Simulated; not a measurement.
# Molecular dynamics of Li$_{3}$SbS$_{3}$

input.yaml

```yaml
accuracy: low
crystal:
  lattice:
    - [8.041513, 0.0, 0.0]
    - [0.0, 6.855237, 0.0]
    - [0.0, 0.0, 10.205751]
  atoms:
    - { symbol: Li, position: [0.38730201, 0.55132238, 0.749126] }
    - { symbol: Li, position: [0.40855186, 0.42042424, 0.17490908] }
    - { symbol: Li, position: [0.99107094, 0.00893127, 0.21172622] }
    - { symbol: Li, position: [-0.04767177, 0.95678969, 0.71748184] }
    - { symbol: Li, position: [0.35561826, 0.24668843, 0.68747296] }
    - { symbol: Li, position: [0.59864823, 0.87163986, 0.15809087] }
    - { symbol: Li, position: [0.00186979, 0.67565026, 0.12776744] }
    - { symbol: Li, position: [0.83541002, 0.42908961, 0.67376726] }
    - { symbol: Li, position: [0.25153785, 0.07560302, 0.4396426] }
    - { symbol: Li, position: [0.54489244, 0.91190357, 0.78670432] }
    - { symbol: Li, position: [0.139086, 0.62186024, 0.90745483] }
    - { symbol: Li, position: [0.71478182, 0.41863813, 0.32991717] }
    - { symbol: Sb, position: [0.18899469, 0.66558653, 0.45994039] }
    - { symbol: Sb, position: [0.70368399, 0.39491585, 0.95669999] }
    - { symbol: Sb, position: [0.21989913, 0.16378682, 0.95286612] }
    - { symbol: Sb, position: [0.69171284, 0.92214841, 0.46725654] }
    - { symbol: S, position: [0.26400676, 0.91135949, 0.64251971] }
    - { symbol: S, position: [0.6294071, 0.19780882, 0.12595366] }
    - { symbol: S, position: [0.10468971, 0.3859977, 0.12673684] }
    - { symbol: S, position: [0.7796932, 0.73160357, 0.64030298] }
    - { symbol: S, position: [0.43720351, 0.45813603, 0.45421716] }
    - { symbol: S, position: [0.47945818, 0.63167937, 0.97676177] }
    - { symbol: S, position: [-0.02815569, 0.95682432, 0.96513437] }
    - { symbol: S, position: [0.87444334, 0.18590781, 0.47545595] }
    - { symbol: S, position: [0.24238307, 0.84678263, 0.27583253] }
    - { symbol: S, position: [0.60425557, 0.24110337, 0.7588819] }
    - { symbol: S, position: [0.09056723, 0.38759067, 0.755986] }
    - { symbol: S, position: [0.83247252, 0.76426301, 0.28029019] }
basis:
  ecutwfc: 420.0
kpoints:
  mp_grid: { grid: [1, 1, 1] }
hamiltonian:
  xc: pbe
  dispersion: d3bj
scf:
  occupations: { method: fermi_dirac, width: 0.05 }
  lower_state_search: "off"
md:
  timestep: 1
  n_steps: 400
  ensemble: nvt_nose_hoover
  temperature: 2400.0
  initial_velocities: maxwell_boltzmann
  seed: 170284
  nose_hoover: { tau: 100.0, chain_length: 3 }
```

Launched with:

```bash
$ dft run input.yaml --threads 1 --pin off --max-ram 3072MiB --backend cpu --events-out ev --progress --plain --runs-dir out
```

It goes on from the last frame of an earlier run, with new velocities.

Output, in part (step lines):

```
md step     0: t =     0.00 fs  T =  2400.0 K  F+E_penalty+E_count = -39249.32570601 eV  E_kin = 8.376048 eV  conserved = -39240.94965808 eV  (9 SCF iters)
md step     1: t =     1.00 fs  T =  2391.2 K  F+E_penalty+E_count = -39249.29488219 eV  E_kin = 8.345411 eV  conserved = -39240.94947164 eV  (7 SCF iters)
md step     2: t =     2.00 fs  T =  2371.8 K  F+E_penalty+E_count = -39249.22695642 eV  E_kin = 8.277734 eV  conserved = -39240.94923112 eV  (7 SCF iters)
md step     3: t =     3.00 fs  T =  2342.8 K  F+E_penalty+E_count = -39249.12536204 eV  E_kin = 8.176451 eV  conserved = -39240.94894776 eV  (7 SCF iters)
md step     4: t =     4.00 fs  T =  2305.4 K  F+E_penalty+E_count = -39248.99438789 eV  E_kin = 8.045863 eV  conserved = -39240.94862796 eV  (7 SCF iters)
md step     5: t =     5.00 fs  T =  2261.0 K  F+E_penalty+E_count = -39248.83905295 eV  E_kin = 7.891007 eV  conserved = -39240.94827829 eV  (4 SCF iters)
md step     6: t =     6.00 fs  T =  2211.3 K  F+E_penalty+E_count = -39248.66500015 eV  E_kin = 7.717546 eV  conserved = -39240.94790319 eV  (3 SCF iters)
md step     7: t =     7.00 fs  T =  2158.1 K  F+E_penalty+E_count = -39248.47837392 eV  E_kin = 7.531647 eV  conserved = -39240.94750821 eV  (3 SCF iters)
[... lines left out ...]
md step   400: t =   400.00 fs  T =  2381.5 K  F+E_penalty+E_count = -39243.17673259 eV  E_kin = 8.311352 eV  conserved = -39240.94648002 eV  (14 SCF iters)
```

The steps, from the saved trajectory:

```
time (fs)  T (K)  potential energy less start (eV)  conserved less start (meV/atom)
      0.0   2400                             0.000                             0.00
     13.0   1867                             1.869                             0.15
     26.0   1875                             1.887                             0.07
     39.0   1885                             1.954                             0.10
     52.0   1836                             2.280                             0.10
     65.0   1665                             3.080                             0.08
     78.0   1785                             2.923                             0.11
     91.0   2089                             2.246                             0.11
    104.0   1972                             3.084                             0.10
    117.0   1827                             3.981                             0.16
    130.0   2277                             2.836                             0.13
    143.0   2395                             2.841                             0.11
    156.0   1942                             4.715                             0.16
    169.0   1846                             5.272                             0.15
    182.0   1783                             5.697                             0.16
    195.0   1820                             5.766                             0.12
    208.0   1598                             6.745                             0.23
    221.0   2170                             4.979                             0.13
    234.0   2616                             3.711                             0.16
    247.0   2420                             4.649                             0.19
    260.0   2418                             4.851                             0.15
    273.0   2443                             4.953                             0.18
    286.0   2503                             4.917                             0.16
    299.0   2868                             3.802                             0.10
    312.0   2670                             4.616                             0.21
    325.0   2538                             5.146                             0.19
    338.0   2294                             6.050                             0.24
    351.0   2215                             6.378                             0.19
    364.0   2450                             5.629                             0.10
    377.0   2275                             6.328                             0.20
    390.0   1983                             7.445                             0.30
```

All steps were run. The conserved energy stayed within 0.31 meV per atom of its start (net change 0.11 meV per atom), so the integration is sound. A run of 0.4 ps of so small a system gives no equilibrium averages. Limits of this set-up: coarse k mesh, low accuracy level.

Mean squared displacements from the first frame to the last, about the centre of mass: Li 2.70 Å², Sb 0.30 Å², S 0.42 Å².

Last frame:

```xyz
28
Lattice="8.0415 0.0000 0.0000 0.0000 6.8552 0.0000 0.0000 0.0000 10.2058" Properties=species:S:1:pos:R:3
Li 2.654 4.336 7.618
Li 1.752 1.773 3.043
Li 7.223 1.651 1.768
Li 0.014 7.075 7.278
Li 3.239 1.588 6.134
Li 3.016 3.933 1.808
Li 0.557 5.285 1.281
Li 5.662 2.145 6.241
Li 1.451 0.143 4.810
Li 5.119 6.902 10.409
Li -0.499 5.142 8.245
Li 5.820 2.829 3.812
Sb 1.264 4.765 4.328
Sb 6.306 2.761 9.680
Sb 2.187 1.411 9.644
Sb 5.341 5.860 4.826
S 2.126 6.803 6.924
S 4.947 1.502 1.877
S 1.000 3.058 0.990
S 5.905 4.389 6.600
S 3.145 3.068 4.654
S 3.406 3.460 9.597
S -0.842 7.016 9.957
S 7.095 1.000 4.991
S 2.208 6.087 2.454
S 5.051 1.735 8.220
S 0.628 2.854 8.093
S 7.017 4.554 3.217
```

The run took 16 min on 1 thread of Arm Neoverse V2, with other jobs on the host, peak memory 0.59 GiB.
